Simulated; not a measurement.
# CH5AlCl2Se: single points with varied inputs

How do the results and run time of CH5AlCl2Se respond when the settings are drawn wide?

Method: the settings change from run to run; program: unnamed code, Gaussian basis.

### Step 1. The molecule

The geometry comes from an earlier relaxation with PBE0-D4 in a triple-zeta def2 set; it is a stationary point, not always the lowest conformer.

SMILES `[CH3][Al-]([Cl])([Cl])[SeH2+]`, 10 atoms, charge 0, spin multiplicity 1.

Atoms are counted from 1 here; the program's logs count them from 0.

Bond lengths: C1–Al2 1.940 Å, C1–H6 1.094 Å, C1–H7 1.093 Å, C1–H8 1.093 Å, Al2–Cl3 2.123 Å, Al2–Cl4 2.123 Å, Al2–Se5 2.650 Å, Se5–H9 1.470 Å, Se5–H10 1.470 Å. Angles: Al2–C1–H6 110.0°, Al2–C1–H7 111.9°, Al2–C1–H8 111.9°, H6–C1–H7 107.2°, H6–C1–H8 107.2°, H7–C1–H8 108.5°, C1–Al2–Cl3 118.8°, C1–Al2–Cl4 118.8°, C1–Al2–Se5 105.5°, Cl3–Al2–Cl4 115.5°, Cl3–Al2–Se5 95.3°, Cl4–Al2–Se5 95.3°, Al2–Se5–H9 97.2°, Al2–Se5–H10 97.2°, H9–Se5–H10 91.7°.

### Step 2. SPW92/STO-3G

Input file in.yaml:

```yaml
crystal:
  periodic: [false, false, false]
  atoms:
    - {symbol: C, position_ang: [-1.341958, -0.619713, -0.016151]}
    - {symbol: Al, position_ang: [0.573380, -0.785630, -0.278674]}
    - {symbol: Cl, position_ang: [1.720592, -1.815291, 1.181590]}
    - {symbol: Cl, position_ang: [1.331134, -0.867808, -2.260522]}
    - {symbol: Se, position_ang: [1.572657, 1.607747, 0.266403]}
    - {symbol: H, position_ang: [-1.831998, -1.575937, -0.224498]}
    - {symbol: H, position_ang: [-1.589455, -0.346505, 1.013188]}
    - {symbol: H, position_ang: [-1.782037, 0.122701, -0.687412]}
    - {symbol: H, position_ang: [0.831653, 1.836282, 1.515342]}
    - {symbol: H, position_ang: [0.599130, 2.392854, -0.506264]}
basis:
  gaussian: {orbitals: STO-3G}
hamiltonian: {xc: {name: SPW92}}
```

On the command line:

```bash
$ dft run in.yaml --threads 4 --pin off --events-out ev --progress --plain --max-ram 11315MiB
```

What it wrote:

```text
Functional definition: SPW92
  name "SPW92"
  cite "Dirac, Proc. Camb. Phil. Soc. 26, 376 (1930) doi:10.1017/S0305004100016108"
  cite "Slater, Phys. Rev. 81, 385 (1951) doi:10.1103/PhysRev.81.385"
  cite "Perdew & Wang, Phys. Rev. B 45, 13244 (1992) doi:10.1103/PhysRevB.45.13244"
  exchange = slater_x
  correlation = pw_c
609 factors; integrals over basis functions are off by at most 8.5e-5 eV
mean field evaluation 1: about -96798.0950 eV, gradient 3.1e1 eV
mean field evaluation 2: about -96796.1948 eV, gradient 4.0e1 eV
mean field evaluation 4: about -96801.7515 eV, gradient 6.8e-1 eV
mean field evaluation 8: about -96801.6964 eV, gradient 2.4e-2 eV
mean field -96801.69640571 eV, -3557.3967283636 hartree, gradient 1.5e-5 eV, S^2 0.000000; 0 other end points of the search recorded, 0 dependent functions left out
reference -96801.69643002 eV, -3557.3967292567 hartree; 46, 46 occupied and 9, 9 virtual orbitals, 609 factors
Total energy: -96801.69643002 eV, -3557.3967292567 hartree
```

It took 0.55 s on 4 threads of Intel Xeon Platinum 8488C, shared host.

### Step 3. r2SCANh/def2-mTZVP

Options: charge -1, multiplicity 2, restricted open-shell orbitals, atoms shaken by 0.08 Å, D3(BJ) with three-body dispersion, relativity set to scalar.

Input file in.yaml:

```yaml
crystal:
  periodic: [false, false, false]
  atoms:
    - {symbol: C, position_ang: [-1.400405, -0.589044, 0.025408]}
    - {symbol: Al, position_ang: [0.382402, -0.825475, -0.363291]}
    - {symbol: Cl, position_ang: [1.627000, -1.805619, 1.142972]}
    - {symbol: Cl, position_ang: [1.248780, -0.904674, -2.382089]}
    - {symbol: Se, position_ang: [1.708812, 1.570061, 0.300667]}
    - {symbol: H, position_ang: [-1.720300, -1.513281, -0.209796]}
    - {symbol: H, position_ang: [-1.527344, -0.276922, 1.142906]}
    - {symbol: H, position_ang: [-1.913281, 0.121355, -0.562427]}
    - {symbol: H, position_ang: [0.849779, 1.805117, 1.554043]}
    - {symbol: H, position_ang: [0.530611, 2.271571, -0.470149]}
basis:
  gaussian: {orbitals: def2-mTZVP}
total_charge: -1
magnetization: {spin_polarized: false, initial_magnetization: 1}
hamiltonian: {xc: {name: r2SCANh}, dispersion: d3bjatm, pseudopotentials: {relativity: scalar}}
```

Launched as before.

What it wrote (excerpt; [...] marks lines left out):

```text
Functional definition: r2SCANh
  name "r2SCANh"
  cite "Bursch, Neugebauer, Ehlert & Grimme, J. Chem. Phys. 156, 134105 (2022) doi:10.1063/5.0086040"
  cite "Furness, Kaplan, Ning, Perdew & Sun, J. Phys. Chem. Lett. 11, 8208 (2020) doi:10.1021/acs.jpclett.0c02405"
  cite "Furness, Kaplan, Ning, Perdew & Sun, J. Phys. Chem. Lett. 11, 9248 (2020) doi:10.1021/acs.jpclett.0c03077"
  parent r2scan
[...]
1238 factors; integrals over basis functions are off by at most 1.1e-3 eV
[...]
mean field -98788.23727802 eV, -3630.4007588948 hartree, gradient 6.2e-6 eV, S^2 0.750000; 10 other end points of the search recorded, 0 dependent functions left out
reference -98788.23729263 eV, -3630.4007594318 hartree; 47, 46 occupied and 89, 90 virtual orbitals, 1238 factors
Total energy: -98788.33735746 eV, -3630.4044367466 hartree
Relativity: scalar
```

Run time: 23 s. Hardware: 4 threads of Intel Xeon Platinum 8488C, shared host; peak memory 0.75 GiB.

### Step 4. PBE-QIDH/aug-pcseg-2

Options: multiplicity 3, coordinates scaled by 0.96, a point charge of 2.00 e beside it.

Input file in.yaml:

```yaml
crystal:
  periodic: [false, false, false]
  atoms:
    - {symbol: C, position_ang: [-1.288279, -0.594924, -0.015505]}
    - {symbol: Al, position_ang: [0.550444, -0.754204, -0.267527]}
    - {symbol: Cl, position_ang: [1.651769, -1.742680, 1.134326]}
    - {symbol: Cl, position_ang: [1.277889, -0.833095, -2.170101]}
    - {symbol: Se, position_ang: [1.509750, 1.543437, 0.255747]}
    - {symbol: H, position_ang: [-1.758718, -1.512899, -0.215518]}
    - {symbol: H, position_ang: [-1.525876, -0.332645, 0.972661]}
    - {symbol: H, position_ang: [-1.710755, 0.117793, -0.659916]}
    - {symbol: H, position_ang: [0.798386, 1.762830, 1.454728]}
    - {symbol: H, position_ang: [0.575164, 2.297140, -0.486014]}
basis:
  gaussian: {orbitals: aug-pcseg-2, point_charges: [{charge: 2.00, position_ang: [6.285, -0.574, 0.783]}]}
magnetization: {spin_polarized: true, initial_magnetization: 2}
hamiltonian: {xc: {name: PBE-QIDH}}
output: {forces: true}
```

The command is unchanged.

What it wrote (excerpt; [...] marks lines left out):

```text
Functional definition: PBE-QIDH
  name "PBE-QIDH"
  cite "Brémond, Sancho-García, Pérez-Jiménez & Adamo, J. Chem. Phys. 141, 031101 (2014) doi:10.1063/1.4890314"
  cite "Perdew, Burke & Ernzerhof, Phys. Rev. Lett. 77, 3865 (1996) doi:10.1103/PhysRevLett.77.3865"
[...]
2300 factors; integrals over basis functions are off by at most 9.1e-4 eV
[...]
a density is far from that of the atoms, so the factors are made again for it
2550 factors; integrals over basis functions are off by at most 8.7e-4 eV
[...]
mean field -98072.22733115 eV, -3604.0878786765 hartree, gradient 2.4e-6 eV, S^2 2.011275; 2 other end points of the search recorded, 0 dependent functions left out
25 core orbitals not correlated: weight in the atoms' cores, before any rotation towards them, 1.000 or more for the frozen orbitals, at most 0.000 for the correlated occupied ones
[...]
Atom 0 at    -1.288279    -0.594924    -0.015505 Å, force    -4.181341     0.372585     0.536974 eV/Å
Atom 1 at     0.550444    -0.754204    -0.267527 Å, force     5.538732     0.641830    -0.400984 eV/Å
Atom 2 at     1.651769    -1.742680     1.134326 Å, force     0.417080    -0.375113     0.928589 eV/Å
Atom 3 at     1.277889    -0.833095    -2.170101 Å, force     0.412666    -0.382649    -0.500917 eV/Å
Atom 4 at     1.509750     1.543437     0.255747 Å, force     1.059372    -0.178040    -0.429960 eV/Å
Atom 5 at    -1.758718    -1.512899    -0.215518 Å, force     0.227645    -1.856211    -0.589256 eV/Å
Atom 6 at    -1.525876    -0.332645     0.972661 Å, force     0.748480     0.247884     1.740250 eV/Å
Atom 7 at    -1.710755     0.117793    -0.659916 Å, force     0.291504     1.315678    -1.219136 eV/Å
Atom 8 at     0.798386     1.762830     1.454728 Å, force    -0.302047    -0.092165     1.310439 eV/Å
Atom 9 at     0.575164     2.297140    -0.486014 Å, force    -0.453587     0.364929    -0.623426 eV/Å
Dipole moment:    -5.465802     1.111992    -0.455167 e Å
```

Wall time 3.8 min (4 threads of Intel Xeon Platinum 8488C, shared host); peak memory 3.1 GiB.

Largest force 5.590 eV/Å, dipole 26.88 D, ⟨S²⟩ 2.011.

### Step 5. BHLYP/aug-pcseg-2

Set apart from the defaults: D3(BJ) dispersion, the search for lower states set to full.

Input file in.yaml:

```yaml
crystal:
  periodic: [false, false, false]
  atoms:
    - {symbol: C, position_ang: [-1.341958, -0.619713, -0.016151]}
    - {symbol: Al, position_ang: [0.573380, -0.785630, -0.278674]}
    - {symbol: Cl, position_ang: [1.720592, -1.815291, 1.181590]}
    - {symbol: Cl, position_ang: [1.331134, -0.867808, -2.260522]}
    - {symbol: Se, position_ang: [1.572657, 1.607747, 0.266403]}
    - {symbol: H, position_ang: [-1.831998, -1.575937, -0.224498]}
    - {symbol: H, position_ang: [-1.589455, -0.346505, 1.013188]}
    - {symbol: H, position_ang: [-1.782037, 0.122701, -0.687412]}
    - {symbol: H, position_ang: [0.831653, 1.836282, 1.515342]}
    - {symbol: H, position_ang: [0.599130, 2.392854, -0.506264]}
basis:
  gaussian: {orbitals: aug-pcseg-2}
hamiltonian: {xc: {name: BHLYP}, dispersion: d3bj}
scf: {lower_state_search: full}
```

The command is unchanged.

What it wrote:

```text
Functional definition: BHLYP
  name "BHLYP"
  cite "Becke, J. Chem. Phys. 98, 1372 (1993) doi:10.1063/1.464304"
  cite "Becke, Phys. Rev. A 38, 3098 (1988) doi:10.1103/PhysRevA.38.3098"
  cite "Lee, Yang & Parr, Phys. Rev. B 37, 785 (1988) doi:10.1103/PhysRevB.37.785"
  parameter a = 0.5
  exchange = (1 - a)*b88_x + a*exact_x
  correlation = lyp_c
2152 factors; their error is unknown
mean field evaluation 1: about -98110.0029 eV, gradient 5.0e1 eV
mean field evaluation 2: about -98111.3361 eV, gradient 4.2e1 eV
mean field evaluation 4: about -98115.8573 eV, gradient 1.7e0 eV
mean field evaluation 8: about -98115.8632 eV, gradient 9.0e-2 eV
mean field evaluation 16: about -98117.0042 eV, gradient 6.8e-5 eV
mean field -98117.00423191 eV, -3605.7333994287 hartree, gradient 6.8e-5 eV, S^2 0.000000; 0 other end points of the search recorded, 0 dependent functions left out
reference -98117.00446909 eV, -3605.7334081449 hartree; 46, 46 occupied and 324, 324 virtual orbitals, 2152 factors
Total energy: -98117.49365794 eV, -3605.7513855032 hartree
```

It took 15 s on 4 threads of Intel Xeon Platinum 8488C, shared host; peak memory 1.4 GiB.

### Step 6. PBE-QIDH/aug-pcseg-2

Set apart from the defaults: charge +1, multiplicity 2, coordinates scaled by 1.05, finite nuclei, the search for lower states set to light.

Input file in.yaml:

```yaml
crystal:
  periodic: [false, false, false]
  atoms:
    - {symbol: C, position_ang: [-1.409056, -0.650698, -0.016959]}
    - {symbol: Al, position_ang: [0.602049, -0.824911, -0.292608]}
    - {symbol: Cl, position_ang: [1.806622, -1.906056, 1.240669]}
    - {symbol: Cl, position_ang: [1.397691, -0.911198, -2.373548]}
    - {symbol: Se, position_ang: [1.651289, 1.688134, 0.279723]}
    - {symbol: H, position_ang: [-1.923598, -1.654734, -0.235723]}
    - {symbol: H, position_ang: [-1.668927, -0.363831, 1.063848]}
    - {symbol: H, position_ang: [-1.871139, 0.128836, -0.721783]}
    - {symbol: H, position_ang: [0.873235, 1.928096, 1.591109]}
    - {symbol: H, position_ang: [0.629086, 2.512497, -0.531577]}
basis:
  gaussian: {orbitals: aug-pcseg-2, nuclear_model: gaussian}
total_charge: 1
magnetization: {spin_polarized: true, initial_magnetization: 1}
hamiltonian: {xc: {name: PBE-QIDH}}
scf: {lower_state_search: light}
```

Launched as before.

What it wrote (excerpt; [...] marks lines left out):

```text
Functional definition: PBE-QIDH
  name "PBE-QIDH"
  cite "Brémond, Sancho-García, Pérez-Jiménez & Adamo, J. Chem. Phys. 141, 031101 (2014) doi:10.1063/1.4890314"
  cite "Perdew, Burke & Ernzerhof, Phys. Rev. Lett. 77, 3865 (1996) doi:10.1103/PhysRevLett.77.3865"
[...]
2305 factors; integrals over basis functions are off by at most 8.9e-4 eV
[...]
mean field -98060.98815986 eV, -3603.6748467499 hartree, gradient 8.5e-6 eV, S^2 0.767202; 6 other end points of the search recorded, 0 dependent functions left out
25 core orbitals not correlated: weight in the atoms' cores, before any rotation towards them, 1.000 or more for the frozen orbitals, at most 0.000 for the correlated occupied ones
reference -98060.98818418 eV, -3603.6748476434 hartree; 21, 20 occupied and 324, 325 virtual orbitals, 2305 factors
second order -25.91812968 eV of doubles, -0.00000000 eV of singles
Total energy: -98069.62756074 eV, -3603.9923388760 hartree
```

Run time: 1.8 min. Hardware: 4 threads of Intel Xeon Platinum 8488C, shared host; peak memory 2.5 GiB.

⟨S²⟩ 0.767.

(Continued in part 2 of 2.)
